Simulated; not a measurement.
# MoRh (Pmma): equation of state

How stiff is MoRh in PBEsol, and what volume does it want? The cell is scaled to several volumes.

All numbers are computed with an electronic-structure code; they aren't measurements. Logs are shortened: lines on timing, memory, paths and dates and some standing lists are left out, and cuts for length are marked.

## Step 1: The structure

The structure is orthorhombic, space group Pmma (No. 51). The conventional cell has a = 4.416 Å, b = 2.735 Å, c = 4.813 Å, α = 90.00°, β = 90.00°, γ = 90.00°. Around Rh (site symmetry mm2) lie 8 Mo at 2.70 to 2.78 Å and 4 Rh at 2.73 to 2.77 Å. Around Mo (site symmetry mm2) lie 8 Rh at 2.70 to 2.78 Å and 4 Mo at 2.73 to 2.75 Å.

The cell comes from a database or a generator and needn't be the stable form of this composition.

## Step 2: Equation of state, PBEsol

Potentials or basis: all-electron LAPW, scalar-relativistic.

No new run: the results of the series are fitted here.

Results:

```yaml
Equilibrium_volume: 14.26 Å³/atom
Bulk_modulus_at_fixed_shape_and_positions: 296 GPa
Pressure_derivative_of_the_bulk_modulus: 4.6
```

Energy against volume, from the lowest point:
| volume (Å³/atom) | energy (meV/atom) |
| --- | --- |
| 13.660 | 24.88 |
| 13.951 | 6.27 |
| 14.241 | 0.00 |
| 14.532 | 4.74 |
| 14.823 | 19.31 |
| 15.113 | 42.62 |
| 15.404 | 73.74 |

Caveat: the cell was scaled at fixed shape and fractional positions, which overstates the stiffness of a crystal with free parameters, most of all of layers and chains.

Timing: the PBEsol equation of state behind this (4 atoms in its input) took 9.7 min on 2 threads of Arm Neoverse V1. The host was shared with other jobs. The program was a development build.
